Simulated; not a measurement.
# Li3MnP2: one candidate structure, part 2 of 4

Where does Li3MnP2 go from the start given, structure listed in a database for this formula (P-4m2, No. 115)?

DFT PBE, scalar-relativistic, plane waves, PAW. Earlier steps stand in the parts before.

### 3 Rough relaxation on the coarse mesh

Contents of input.yaml:

```yaml
crystal:
  lattice:
    - [3.958022, 0.0, 0.0]
    - [0.0, 3.958022, 0.0]
    - [0.0, 0.0, 5.626218]
  atoms:
    - { symbol: Li, position: [0.0, 0.0, 0.0] }
    - { symbol: Li, position: [0.5, 0.5, 0.0] }
    - { symbol: Li, position: [0.5, 0.5, 0.5] }
    - { symbol: Mn, position: [0.0, 0.0, 0.5], spin: 3.36 }
    - { symbol: P, position: [0.0, 0.5, 0.289112] }
    - { symbol: P, position: [0.5, 0.0, 0.710888] }
basis:
  ecutwfc: 420
kpoints:
  mp_grid: { grid: [4, 4, 4] }
hamiltonian:
  xc: pbe
scf:
  occupations: { method: gaussian, width: 0.1 }
  lower_state_search: "off"
output:
  forces: true
  stress: true
  eigenvalues: true
  populations: true
magnetization:
  spin_polarized: true
relax:
  adjacent_minimum: "off"
  f_tol: 0.04
  max_steps: 70
  cell: { stress_tol: 0.4 }
```

Started as:

```sh
$ dft run input.yaml --threads 1 --pin off --max-ram 2560MiB --backend cpu --events-out ev --progress --plain --runs-dir out
```

Log:

```text
Warning: RAYON_NUM_THREADS=1 ignored (pool sized by the plan → 1); use --threads N
Engine: dft, aarch64-unknown-linux-gnu
Pseudopotentials: kind: paw
Pseudopotential: Li, paw, valence charge 3, recommended cutoff 420 eV (normal), Li.paw
Pseudopotential: Mn, paw, valence charge 15, recommended cutoff 420 eV (normal), Mn.paw
Pseudopotential: P, paw, valence charge 5, recommended cutoff 420 eV (normal), P.paw
Functional definition: PBE
  parameter kappa = 0.804
  parameter beta = 0.06672455060314922
  exchange = pbe_x(kappa = kappa, mu = beta*pi^2/3)
  correlation = pbe_c(beta = beta)
Crystal: 6 atoms, lattice volume = 88.140 Å³
Basis set: ecut = 420 eV, 1715 PW (Γ), exchange–correlation on 54×54×80 points (8 copies of the dense FFT grid, shifted against one another)
Bands: 25, of which v1, the nominal top of the filled ones, is band 17 counted from 1 (16 counted from 0)
Symmetry: 8 space group operations
Space group: P-4m2 (ITA 115), of the structure as read, at distance tolerance 4.5e-5 Å
Magnetic group: BNS 115.283 (UNI 943), of the structure as read, at distance tolerance 4.5e-5 Å
k-points: 18 of 64 (time reversal used)
Non-local potential: Li, projectors of the file, l = 0: 3, l = 1: 2, l = 2: 1
Non-local potential: Mn, projectors of the file, l = 0: 3, l = 1: 2, l = 2: 3, l = 3: 1
Non-local potential: P, projectors of the file, l = 0: 2, l = 1: 2, l = 2: 2
PAW form: soft (Blöchl's): semilocal exchange-correlation on the pseudo side does not see the compensation charge
PAW one-centre angular grid: Li, 110 points (default); XC on 64 Gauss nodes
PAW one-centre angular grid: Mn, 590 points (default); XC on 64 Gauss nodes
PAW one-centre angular grid: P, 110 points (default); XC on 64 Gauss nodes
Initial density: superposition of atomic densities (chi_scale 0.1, normalization cell, long waves kept (reshape's long-wave potential 0.01 eV rms))
Starting moments: Σ|m| = 3.36 μB on 1 of 6 sites
Initial wavefunctions: pseudopotential atomic-orbital guess
Functional: x = pbe(κ = 0.804, μ = 0.2195149727645171), c = pbe(β = 0.06672455060314922)
SCF iter   1: F=—  HF=-6028.165716 eV  |F-HF|=—  |Δ(HF+E_count)|=         —  Δρ=7.26e-2 (↑2.89e-2 ↓7.26e-2)  dr2=1.15e1  dr2_m=4.52e-1  M=2.569 μB ∫|m|=2.802 μB  β_m=0.30  ethr=3.10e-3  ⟨swp⟩=6.5  Hψ=4361  notcnv=0  defer=5
preconditioner: auto → Kerker (q_TF=auto, 2.328 Å⁻¹)  [metal: Δε(μ)=0.045 eV  Ē_g=7.940 eV  σ=0.100 eV  W_gap=0.24  n_scr=20 (ndim 8)  ℏωp=17.7 eV  f_vac=0.000  D(μ)=4.17/eV (n_scr^D=36)]
spin=Collinear: Kerker preconditioning applied to the charge; magnetization (m = ρ↑ − ρ↓) channel mixes plain (no charge-response kernel on spin).
SCF iter   2: F=—  HF=-6027.696143 eV  |F-HF|=—  |Δ(HF+E_count)|=   4.70e-1  Δρ=3.19e-2 (↑2.89e-2 ↓3.19e-2)  dr2=3.21e0  dr2_m=2.85e-2  M=3.703 μB ∫|m|=3.815 μB  β_m=0.30  ethr=3.10e-3  ⟨swp⟩=3.3  Hψ=2091  notcnv=0  defer=97
SCF iter   3: F=—  HF=-6027.334027 eV  |F-HF|=—  |Δ(HF+E_count)|=   3.62e-1  Δρ=1.29e-2 (↑8.79e-3 ↓1.29e-2)  dr2=4.85e-1  dr2_m=2.25e-2  M=3.646 μB ∫|m|=3.783 μB  β_m=0.30  ethr=3.10e-3  ⟨swp⟩=2.2  Hψ=1411  notcnv=0  defer=93
Mixer restart at iter 3: flushing history
spin-set hold released at iteration 3 (the charge has settled, or the pull on large starting moments outlasts its swing): the magnetisation degrees of freedom join the quasi-Newton model from the next iteration; the mixer history was flushed
SCF iter   4: F=—  HF=-6027.300507 eV  |F-HF|=—  |Δ(HF+E_count)|=   3.35e-2  Δρ=7.98e-3 (↑7.70e-3 ↓7.98e-3)  dr2=3.15e-1  dr2_m=1.06e-2  M=3.609 μB ∫|m|=3.762 μB  β_m=0.48  ethr=1.43e-3  ⟨swp⟩=2.3  Hψ=1073  notcnv=0  defer=88
SCF iter   5: F=—  HF=-6027.281591 eV  |F-HF|=—  |Δ(HF+E_count)|=   1.89e-2  Δρ=8.41e-3 (↑5.01e-3 ↓8.41e-3)  dr2=1.90e-1  dr2_m=7.67e-3  M=3.682 μB ∫|m|=3.849 μB  β_m=0.58  ethr=9.25e-4  ⟨swp⟩=2.0  Hψ=1014  notcnv=0  defer=89
SCF iter   6: F=—  HF=-6027.265009 eV  |F-HF|=—  |Δ(HF+E_count)|=   1.66e-2  Δρ=2.20e-3 (↑1.24e-3 ↓2.20e-3)  dr2=1.36e-2  dr2_m=7.69e-4  M=3.700 μB ∫|m|=3.898 μB  β_m=0.83  ethr=5.58e-4  ⟨swp⟩=2.6  Hψ=1365  notcnv=0  defer=90
SCF iter   7: F=—  HF=-6027.267243 eV  |F-HF|=—  |Δ(HF+E_count)|=   2.23e-3  Δρ=1.09e-3 (↑4.98e-4 ↓1.09e-3)  dr2=2.70e-3  dr2_m=1.05e-4  M=3.699 μB ∫|m|=3.907 μB  β_m=0.91  ethr=3.99e-5  ⟨swp⟩=2.0  Hψ=1176  notcnv=0  defer=90
SCF iter   8: F=—  HF=-6027.267361 eV  |F-HF|=—  |Δ(HF+E_count)|=   1.18e-4  Δρ=5.96e-4 (↑3.72e-4 ↓5.96e-4)  dr2=9.43e-4  dr2_m=1.45e-5  M=3.700 μB ∫|m|=3.907 μB  β_m=0.96  ethr=7.93e-6  ⟨swp⟩=1.2  Hψ=840  notcnv=0  defer=90
SCF iter   9: F=—  HF=-6027.267354 eV  |F-HF|=—  |Δ(HF+E_count)|=   6.55e-6  Δρ=1.42e-4 (↑1.42e-4 ↓5.47e-5)  dr2=2.72e-5  dr2_m=2.42e-6  M=3.703 μB ∫|m|=3.910 μB  β_m=0.98  ethr=2.77e-6  ⟨swp⟩=2.0  Hψ=982  notcnv=0  defer=90
SCF iter  10: F=—  HF=-6027.267356 eV  |F-HF|=—  |Δ(HF+E_count)|=   2.02e-6  Δρ=3.20e-5 (↑2.78e-5 ↓3.20e-5)  dr2=3.14e-6  dr2_m=3.73e-8  M=3.702 μB ∫|m|=3.908 μB  β_m=0.92  ethr=8.00e-8  ⟨swp⟩=2.2  Hψ=1261  notcnv=0  defer=90
SCF iter  11: F=—  HF=-6027.267356 eV  |F-HF|=—  |Δ(HF+E_count)|=   1.53e-7  Δρ=1.38e-5 (↑1.00e-5 ↓1.38e-5)  dr2=5.59e-7  dr2_m=7.19e-9  M=3.702 μB ∫|m|=3.908 μB  β_m=0.96  ethr=9.24e-9  ⟨swp⟩=1.5  Hψ=854  notcnv=0  defer=90
SCF iter  12: F=-6027.267356 eV  HF=-6027.267356 eV  |F-HF|=9.22e-9  |Δ(HF+E_count)|=   3.89e-8  Δρ=2.06e-6 (↑1.64e-6 ↓2.06e-6)  dr2=1.26e-8  dr2_m=1.76e-10  M=3.702 μB ∫|m|=3.908 μB  ethr=2.94e-10  ⟨swp⟩=10.0  Hψ=5165  notcnv=0
SCF 1 converged in 12 iterations: F = -6027.267356 eV  dr2 = 1.26e-8
relax step   1: F+E_penalty+E_count = -6027.26735627 eV  Δ(F+E_penalty+E_count) = +0.000e0 eV  max|allowed force component| = 1.072e0 eV/Å  Δτ_max = 0.0000 Å  P = +5.983 GPa  Ω = 88.140 Å³  (12 SCF iters, dr2 threshold 1.00e-7 eV, accepted)
Crystal: 6 atoms, lattice volume = 91.540 Å³
Basis set: ecut = 420 eV, 1803 PW (Γ), exchange–correlation on 54×54×80 points (8 copies of the dense FFT grid, shifted against one another)
Initial density: handed on by an earlier stage of this run
Starting moments: Σ|m| = 3.36 μB on 1 of 6 sites; this step starts from the density that it was given
Initial wavefunctions: those handed on with the density
iter 1 solved again at ethr=1.19e-4 eV; its pass at ethr=3.10e-3 eV (dr2=4.06e-2 eV) is discarded
SCF iter   1: F=—  HF=-6027.430875 eV  |F-HF|=—  |Δ(HF+E_count)|=         —  Δρ=6.97e-3 (↑4.43e-3 ↓6.97e-3)  dr2=3.99e-2  dr2_m=2.57e-2  M=3.830 μB ∫|m|=4.057 μB  β_m=0.30  ethr=1.19e-4  ⟨swp⟩=1.8  Hψ=5008  notcnv=0
preconditioner: auto → Resta (q_TF=auto, 2.313 Å⁻¹)  ε∞=6.1  [insulator: Δε(μ)=0.101 eV  Ē_g=7.709 eV  σ=0.100 eV  W_gap=0.53  n_scr=20 (ndim 8)  ℏωp=17.4 eV  f_vac=0.000  D(μ)=1.20/eV (n_scr^D=2)  ε∞_Penn≈6.1]
spin=Collinear: Resta preconditioning applied to the charge; magnetization (m = ρ↑ − ρ↓) channel mixes plain (no charge-response kernel on spin).
SCF iter   2: F=—  HF=-6027.429408 eV  |F-HF|=—  |Δ(HF+E_count)|=   1.47e-3  Δρ=5.49e-3 (↑5.49e-3 ↓3.07e-3)  dr2=9.21e-3  dr2_m=1.45e-2  M=3.821 μB ∫|m|=4.051 μB  β_m=0.48  ethr=1.17e-4  ⟨swp⟩=2.0  Hψ=1154  notcnv=0
SCF iter   3: F=—  HF=-6027.431304 eV  |F-HF|=—  |Δ(HF+E_count)|=   1.90e-3  Δρ=4.47e-3 (↑1.18e-3 ↓4.47e-3)  dr2=2.06e-2  dr2_m=6.24e-3  M=3.846 μB ∫|m|=4.080 μB  β_m=0.58  ethr=2.71e-5  ⟨swp⟩=2.0  Hψ=1611  notcnv=0
SCF iter   4: F=—  HF=-6027.430555 eV  |F-HF|=—  |Δ(HF+E_count)|=   7.49e-4  Δρ=4.12e-4 (↑4.12e-4 ↓2.58e-4)  dr2=1.53e-4  dr2_m=7.66e-5  M=3.849 μB ∫|m|=4.090 μB  β_m=0.77  ethr=2.71e-5  ⟨swp⟩=1.7  Hψ=1107  notcnv=0
SCF iter   5: F=—  HF=-6027.430583 eV  |F-HF|=—  |Δ(HF+E_count)|=   2.82e-5  Δρ=6.51e-5 (↑3.21e-5 ↓6.51e-5)  dr2=3.76e-6  dr2_m=1.24e-6  M=3.853 μB ∫|m|=4.097 μB  β_m=0.88  ethr=4.49e-7  ⟨swp⟩=2.1  Hψ=1290  notcnv=0
SCF iter   6: F=—  HF=-6027.430586 eV  |F-HF|=—  |Δ(HF+E_count)|=   3.43e-6  Δρ=2.18e-5 (↑9.92e-6 ↓2.18e-5)  dr2=7.15e-7  dr2_m=9.22e-8  M=3.854 μB ∫|m|=4.098 μB  β_m=0.94  ethr=1.76e-9  ⟨swp⟩=8.4  Hψ=4889  notcnv=0
iter 7 did not close the SCF: its close was put off until two iterations running show no level that it waits for move by more than its bar (scf_convergence_deferred on its scf_iter line)
SCF iter   7: F=-6027.430587 eV  HF=-6027.430587 eV  |F-HF|=8.40e-9  |Δ(HF+E_count)|=   3.82e-7  Δρ=2.49e-6 (↑1.47e-6 ↓2.49e-6)  dr2=8.99e-9  dr2_m=1.75e-9  M=3.854 μB ∫|m|=4.098 μB  β_m=0.97  ethr=1.76e-9  ⟨swp⟩=5.1  Hψ=3614  notcnv=0
SCF iter   8: F=-6027.430587 eV  HF=-6027.430587 eV  |F-HF|=8.28e-10  |Δ(HF+E_count)|=   1.13e-8  Δρ=8.50e-7 (↑8.50e-7 ↓7.41e-7)  dr2=2.04e-9  dr2_m=1.27e-11  M=3.854 μB ∫|m|=4.098 μB  ethr=2.65e-11  ⟨swp⟩=1.5  Hψ=2291  notcnv=0
SCF 2 converged in 8 iterations: F = -6027.430587 eV  dr2 = 2.04e-9
relax step   2: F+E_penalty+E_count = -6027.43058686 eV  Δ(F+E_penalty+E_count) = -1.632e-1 eV  max|allowed force component| = 5.529e-1 eV/Å  Δτ_max = 0.0429 Å  P = +2.988 GPa  Ω = 91.540 Å³  energy of the carried Pulay correction = -4.123e-4 eV  (8 SCF iters, dr2 threshold 6.00e-7 eV, accepted)
Crystal: 6 atoms, lattice volume = 95.250 Å³
Basis set: ecut = 420 eV, 1875 PW (Γ), exchange–correlation on 54×54×80 points (8 copies of the dense FFT grid, shifted against one another)
iter 1 solved again at ethr=1.17e-4 eV; its pass at ethr=3.10e-3 eV (dr2=3.99e-2 eV) is discarded
SCF iter   1: F=—  HF=-6027.496041 eV  |F-HF|=—  |Δ(HF+E_count)|=         —  Δρ=6.02e-3 (↑4.09e-3 ↓6.02e-3)  dr2=3.88e-2  dr2_m=2.05e-2  M=3.944 μB ∫|m|=4.224 μB  β_m=0.30  ethr=1.17e-4  ⟨swp⟩=1.9  Hψ=5212  notcnv=0
preconditioner: auto → Kerker (q_TF=auto, 2.298 Å⁻¹)  [metal: Δε(μ)=0.084 eV  Ē_g=7.570 eV  σ=0.100 eV  W_gap=0.42  n_scr=20 (ndim 8)  ℏωp=17.0 eV  f_vac=0.001  D(μ)=1.14/eV (n_scr^D=2)]
spin=Collinear: Kerker preconditioning applied to the charge; magnetization (m = ρ↑ − ρ↓) channel mixes plain (no charge-response kernel on spin).
SCF iter   2: F=—  HF=-6027.495324 eV  |F-HF|=—  |Δ(HF+E_count)|=   7.17e-4  Δρ=4.50e-3 (↑4.50e-3 ↓3.43e-3)  dr2=1.41e-2  dr2_m=1.27e-2  M=3.942 μB ∫|m|=4.224 μB  β_m=0.62  ethr=1.14e-4  ⟨swp⟩=1.9  Hψ=982  notcnv=0
SCF iter   3: F=—  HF=-6027.501120 eV  |F-HF|=—  |Δ(HF+E_count)|=   5.80e-3  Δρ=4.31e-3 (↑2.26e-3 ↓4.31e-3)  dr2=5.53e-2  dr2_m=1.13e-3  M=3.952 μB ∫|m|=4.248 μB  β_m=0.50  ethr=4.14e-5  ⟨swp⟩=2.0  Hψ=1748  notcnv=0
SCF iter   4: F=—  HF=-6027.495214 eV  |F-HF|=—  |Δ(HF+E_count)|=   5.91e-3  Δρ=2.56e-4 (↑2.56e-4 ↓2.38e-4)  dr2=5.63e-4  dr2_m=1.15e-5  M=3.947 μB ∫|m|=4.244 μB  β_m=0.75  ethr=4.14e-5  ⟨swp⟩=2.3  Hψ=1480  notcnv=0
SCF iter   5: F=—  HF=-6027.495152 eV  |F-HF|=—  |Δ(HF+E_count)|=   6.24e-5  Δρ=1.35e-4 (↑1.35e-4 ↓9.84e-5)  dr2=1.49e-4  dr2_m=3.55e-6  M=3.947 μB ∫|m|=4.245 μB  β_m=0.88  ethr=1.66e-6  ⟨swp⟩=1.3  Hψ=1020  notcnv=0
SCF iter   6: F=—  HF=-6027.495143 eV  |F-HF|=—  |Δ(HF+E_count)|=   9.38e-6  Δρ=6.83e-5 (↑6.83e-5 ↓2.77e-5)  dr2=9.43e-6  dr2_m=6.13e-7  M=3.947 μB ∫|m|=4.245 μB  β_m=0.94  ethr=4.38e-7  ⟨swp⟩=2.2  Hψ=1178  notcnv=0
SCF iter   7: F=-6027.495144 eV  HF=-6027.495144 eV  |F-HF|=6.35e-8  |Δ(HF+E_count)|=   1.57e-6  Δρ=6.06e-6 (↑6.06e-6 ↓5.69e-6)  dr2=1.79e-7  dr2_m=5.61e-9  M=3.947 μB ∫|m|=4.245 μB  ethr=1.76e-9  ⟨swp⟩=6.4  Hψ=5031  notcnv=0
SCF 3 converged in 7 iterations: F = -6027.495144 eV  dr2 = 1.79e-7
relax step   3: F+E_penalty+E_count = -6027.49514419 eV  Δ(F+E_penalty+E_count) = -6.456e-2 eV  max|allowed force component| = 3.636e-2 eV/Å  Δτ_max = 0.0489 Å  P = +0.238 GPa  Ω = 95.250 Å³  energy of the carried Pulay correction = -8.449e-4 eV  (7 SCF iters, dr2 threshold 6.00e-7 eV, accepted)
Basis set: ecut = 420 eV, 1875 PW (Γ), exchange–correlation on 60×60×80 points (8 copies of the dense FFT grid, shifted against one another)
Initial wavefunctions: pseudopotential atomic-orbital guess (no wavefunctions were taken with the density)
iter 1 solved again at ethr=1.61e-7 eV; its pass at ethr=3.10e-3 eV (dr2=5.47e-5 eV) is discarded
SCF iter   1: F=—  HF=-6027.495839 eV  |F-HF|=—  |Δ(HF+E_count)|=         —  Δρ=1.04e-4 (↑9.18e-5 ↓1.04e-4)  dr2=1.32e-6  dr2_m=4.77e-7  M=3.947 μB ∫|m|=4.245 μB  β_m=0.30  ethr=1.61e-7  ⟨swp⟩=4.0  Hψ=6990  notcnv=0
preconditioner: auto → Kerker (q_TF=auto, 2.298 Å⁻¹)  [metal: Δε(μ)=0.096 eV  Ē_g=7.609 eV  σ=0.100 eV  W_gap=0.46  n_scr=20 (ndim 8)  ℏωp=17.0 eV  f_vac=0.000  D(μ)=1.42/eV (n_scr^D=6)]
spin=Collinear: Kerker preconditioning applied to the charge; magnetization (m = ρ↑ − ρ↓) channel mixes plain (no charge-response kernel on spin).
SCF iter   2: F=—  HF=-6027.496056 eV  |F-HF|=—  |Δ(HF+E_count)|=   2.17e-4  Δρ=7.27e-5 (↑6.57e-5 ↓7.27e-5)  dr2=9.07e-7  dr2_m=2.71e-7  M=3.947 μB ∫|m|=4.245 μB  β_m=0.61  ethr=3.89e-9  ⟨swp⟩=2.2  Hψ=1265  notcnv=0
SCF iter   3: F=—  HF=-6027.496249 eV  |F-HF|=—  |Δ(HF+E_count)|=   1.94e-4  Δρ=2.88e-5 (↑2.29e-5 ↓2.88e-5)  dr2=5.31e-7  dr2_m=3.79e-8  M=3.947 μB ∫|m|=4.245 μB  β_m=0.63  ethr=2.67e-9  ⟨swp⟩=2.1  Hψ=1322  notcnv=0
SCF iter   4: F=—  HF=-6027.496272 eV  |F-HF|=—  |Δ(HF+E_count)|=   2.32e-5  Δρ=3.84e-6 (↑2.36e-6 ↓3.84e-6)  dr2=4.17e-8  dr2_m=1.96e-9  M=3.947 μB ∫|m|=4.245 μB  β_m=0.81  ethr=1.56e-9  ⟨swp⟩=2.4  Hψ=1402  notcnv=0
SCF iter   5: F=—  HF=-6027.496268 eV  |F-HF|=—  |Δ(HF+E_count)|=   4.15e-6  Δρ=8.49e-7 (↑8.49e-7 ↓7.61e-7)  dr2=3.99e-9  dr2_m=1.66e-10  M=3.947 μB ∫|m|=4.245 μB  β_m=0.86  ethr=1.23e-10  ⟨swp⟩=2.0  Hψ=1386  notcnv=0
SCF iter   6: F=-6027.496268 eV  HF=-6027.496268 eV  |F-HF|=2.24e-10  |Δ(HF+E_count)|=  6.31e-10  Δρ=5.68e-7 (↑4.34e-7 ↓5.68e-7)  dr2=1.66e-9  dr2_m=1.30e-11  M=3.947 μB ∫|m|=4.245 μB  ethr=1.13e-11  ⟨swp⟩=5.9  Hψ=3548  notcnv=0
SCF 4 converged in 6 iterations: F = -6027.496268 eV  dr2 = 1.66e-9
relax step   4: F+E_penalty+E_count = -6027.49626828 eV  Δ(F+E_penalty+E_count) = -1.124e-3 eV  max|allowed force component| = 3.605e-2 eV/Å  Δτ_max = 0.0000 Å  P = +0.255 GPa  Ω = 95.250 Å³  stress off target by 3.76e-1 GPa  SCF on the basis re-selected at this cell (its energy is not comparable with the rows above)  (6 SCF iters)
basis re-selected at this cell: Δ(F+E_penalty+E_count) = -1.124e-3 eV, ΔP = +0.017 GPa vs the last step (what re-selecting the basis moved, of the pressure what is left beyond the Pulay correction that the steps carried, after the strain that the cell walked since its last selection, with what the two solves' SCF thresholds leave and, on support functions, any second-order correction that the steps lacked; it is no measure of the basis error at this ecutwfc). The dense FFT grid was sized anew with the basis: this SCF ran on 30×30×40 points, the steps before it on 27×27×40, so part of this shift can come from that change (see relax.cell in the input reference). This SCF's stress stands 3.76e-1 GPa from its target on what of the cell is left free (relax.cell.stress_tol is 4.00e-1 GPa) and its largest allowed force component is 3.61e-2 eV/Å (relax.f_tol is 4.00e-2 eV/Å): within both
SCF converged after 6 iterations
Magnetization: 3.9466 μB (18.9733 up, 15.0267 down)
Absolute magnetization: 4.2456 μB (∫|ρ↑−ρ↓|, with the PAW one-centre terms)
Spin contamination: 0.1926 ħ² per cell (⟨S²⟩ above its minimum at these occupations)
Per-site moments (μB) at R_I (Å): [(0.01236339796588368, 1.0609130490407515), (0.03736219930815037, 1.0609130490407515), (0.0024589795607213873, 0.9967225369134458), (3.446593578456166, 0.9967225369134458), (-0.03010379242122777, 0.9967225369134458), (-0.030103792421227668, 0.9967225369134458)]
Free energy (F): -6027.496268 eV
Harris-Foulkes:  -6027.496268 eV  (|F-HF|=2.24e-10)
Internal energy: -6027.489166 eV  (E = F + TS)
E sigma→0 (E₀):  -6027.492717 eV
Entropy (-TS):   -0.007102 eV (-1.184 meV/atom)
Fermi energy:    5.676046 eV
--- Per-component energies (eV) ---
  E_band       = -607.274912
  E_kinetic    = 508.363983
  E_local      = -3546.901472  (includes V_loc(G=0)·N_el)
  E_nonlocal   = 215.045451
  E_hartree    = 1439.900184
  E_xc         = -268.486100
  E_vxc        = -307.921794  (∫ρ·V_xc dr)
  E_paw        = -2504.639300  (= ΣΔE_a)
  E_vpaw       = -355.660825  (= ΣTr[D̂ρ^β])
  E_aug_tail   = 0.000057  (compensation charges beyond the density's cutoff)
  E_ewald      = -1870.771969
  E_smearing   = -0.007102  (= −TS)
  E_closure    = 0.000000  (closes the sum)
  Σ components = -6027.496268   (vs F -6027.496268, Δ=0.00e0)
--- Forces (eV/Å), atoms counted from 1 ---
  atom   1  Li     0.00000000     0.00000000     0.00000000
  atom   2  Li    -0.00000000    -0.00000000     0.00000000
  atom   3  Li     0.00000000     0.00000000    -0.00000000
  atom   4  Mn    -0.00000000    -0.00000000     0.00000000
  atom   5  P      0.00000000     0.00000000    -0.03605275
  atom   6  P      0.00000000     0.00000000     0.03605275
  max |Σ_I F_I| component: 2.99e-17 eV/Å
--- Stress (GPa, compression-positive) ---
        0.376249      -0.000000       0.000000
       -0.000000       0.376249       0.000000
        0.000000       0.000000       0.012984
  P = ⅓ Tr σ = 0.2552 GPa (2.552 kbar)
--- Band table (eV; the first three rows and the last of 36) ---
  k-point 0 ↑: bands = ["-75.6950", "-44.5042", "-44.3949", "-44.3949", "-40.1633", "-39.8961", "-39.2457", "-5.0075", "-3.8179", "1.4798", "2.1244", "2.1244", "2.2739", "3.0991", "3.6367", "3.7867", "3.7867", "6.7279", "6.8413", "6.8413", "7.9833", "8.7570", "9.9749", "9.9749", "10.0103"]
  k-point 1 ↑: bands = ["-75.6950", "-44.5042", "-44.3949", "-44.3949", "-40.1633", "-39.8961", "-39.2458", "-4.9114", "-3.9672", "1.5864", "2.0881", "2.0881", "2.1787", "3.0996", "3.8550", "3.9640", "3.9640", "6.1342", "6.4017", "6.4017", "8.3258", "9.4768", "10.0776", "10.4983", "10.7104"]
  k-point 2 ↑: bands = ["-75.6950", "-44.5043", "-44.3949", "-44.3949", "-40.1632", "-39.8961", "-39.2458", "-4.7756", "-4.1545", "1.7362", "2.0448", "2.0552", "2.0552", "3.1001", "4.1113", "4.1808", "4.1808", "5.6603", "5.9868", "5.9868", "9.3077", "9.3389", "9.9825", "10.4317", "12.0057"]
  k-point 17 ↓: bands = ["-71.8139", "-40.6607", "-40.6111", "-40.6111", "-40.1518", "-39.8675", "-39.2493", "-3.7348", "-3.7348", "1.8030", "2.5808", "2.8867", "3.1331", "3.1331", "3.4666", "6.0414", "6.0414", "6.4776", "6.5364", "7.2793", "10.4403", "10.4403", "12.1905", "12.1905", "12.5566"]
--- Relaxed structure (3 steps of the walk, 3 accepted, 1 SCFs on fresh bases) ---
  F+E_penalty+E_count = -6027.49626828 eV   max|allowed force component| = 3.605e-2 eV/Å   (the final SCF, on the basis selected at the relaxed cell)
  cell:  # Å, volume = 95.2498 Å³
    - [4.040396589218819, 3.425766019920404e-34, 2.7406128159363233e-33]
    - [3.425766019920404e-34, 4.040396589218819, 0.0]
    - [3.895704762644479e-33, 0.0, 5.834664833626563]
  atoms:
    - { symbol: Li, position: [8.109816571624393e-34, -8.252896356347533e-84, -2.0555234747709234e-19] }
    - { symbol: Li, position: [0.5, 0.5, -2.0555234747709237e-19] }
    - { symbol: Li, position: [0.5, 0.5, 0.5000000000000001] }
    - { symbol: Mn, position: [-1.6219633143248748e-35, -8.236092143148846e-84, 0.5000000000000001] }
    - { symbol: P, position: [-3.568319291514733e-34, 0.5, 0.2728012979732359] }
    - { symbol: P, position: [0.5, 5.944958632996113e-68, 0.7271987020267642] }
--- Löwdin populations: 6 sites ---
  site symbol       q [e]    m [muB]
     0     Li      2.3955     0.0208
     1     Li      2.3914     0.0258
     2     Li      2.4067     0.0084
     3     Mn     14.1641     3.7934
     4      P      6.1179    -0.0030
     5      P      6.1179    -0.0030
  spilling = 0.011955 (of n_electrons = 34.000000)
```

Wall time 35 s (1 thread of Arm Neoverse V2, shared host); peak memory 0.37 GiB.

Step by step:

```csv
step,E - E(step 1) (eV/cell),largest force component (eV/Å),pressure (GPa),volume (Å³)
1,0.0000,1.0725,5.98,88.14
2,-0.1632,0.5529,2.99,91.54
3,-0.2278,0.0364,0.24,95.25
4,-0.2289,0.0361,0.26,95.25
```

Step 1 is the start. Step 4 repeats the geometry before it on a plane-wave basis chosen anew for that cell, so its energy need not be comparable with the rows above.

|  | before | after | change |
| --- | --- | --- | --- |
| a (Å) | 3.958 | 4.040 | +2.1 % |
| b (Å) | 3.958 | 4.040 | +2.1 % |
| c (Å) | 5.626 | 5.835 | +3.7 % |
| volume (Å³/atom) | 14.69 | 15.87 | +8.1 % |
| shortest distance (Å) | 2.307 | 2.416 | +4.7 % |
| space group (0.01 Å) | P-4m2 | P-4m2 | same |

The run keeps the 8 symmetry operations of the start, so it could not have lowered the symmetry.

Per atom:

```csv
atom,moment in the atom's sphere (μB),Löwdin electrons
Li1,0.01,2.40
Li2,0.04,2.39
Li3,0.00,2.41
Mn4,3.45,14.16
P5,-0.03,6.12
P6,-0.03,6.12
```

The Löwdin counts miss 0.41 of the 34 electrons, which the atomic orbitals do not span, so they are no charges.

[end of part 2 of 4]
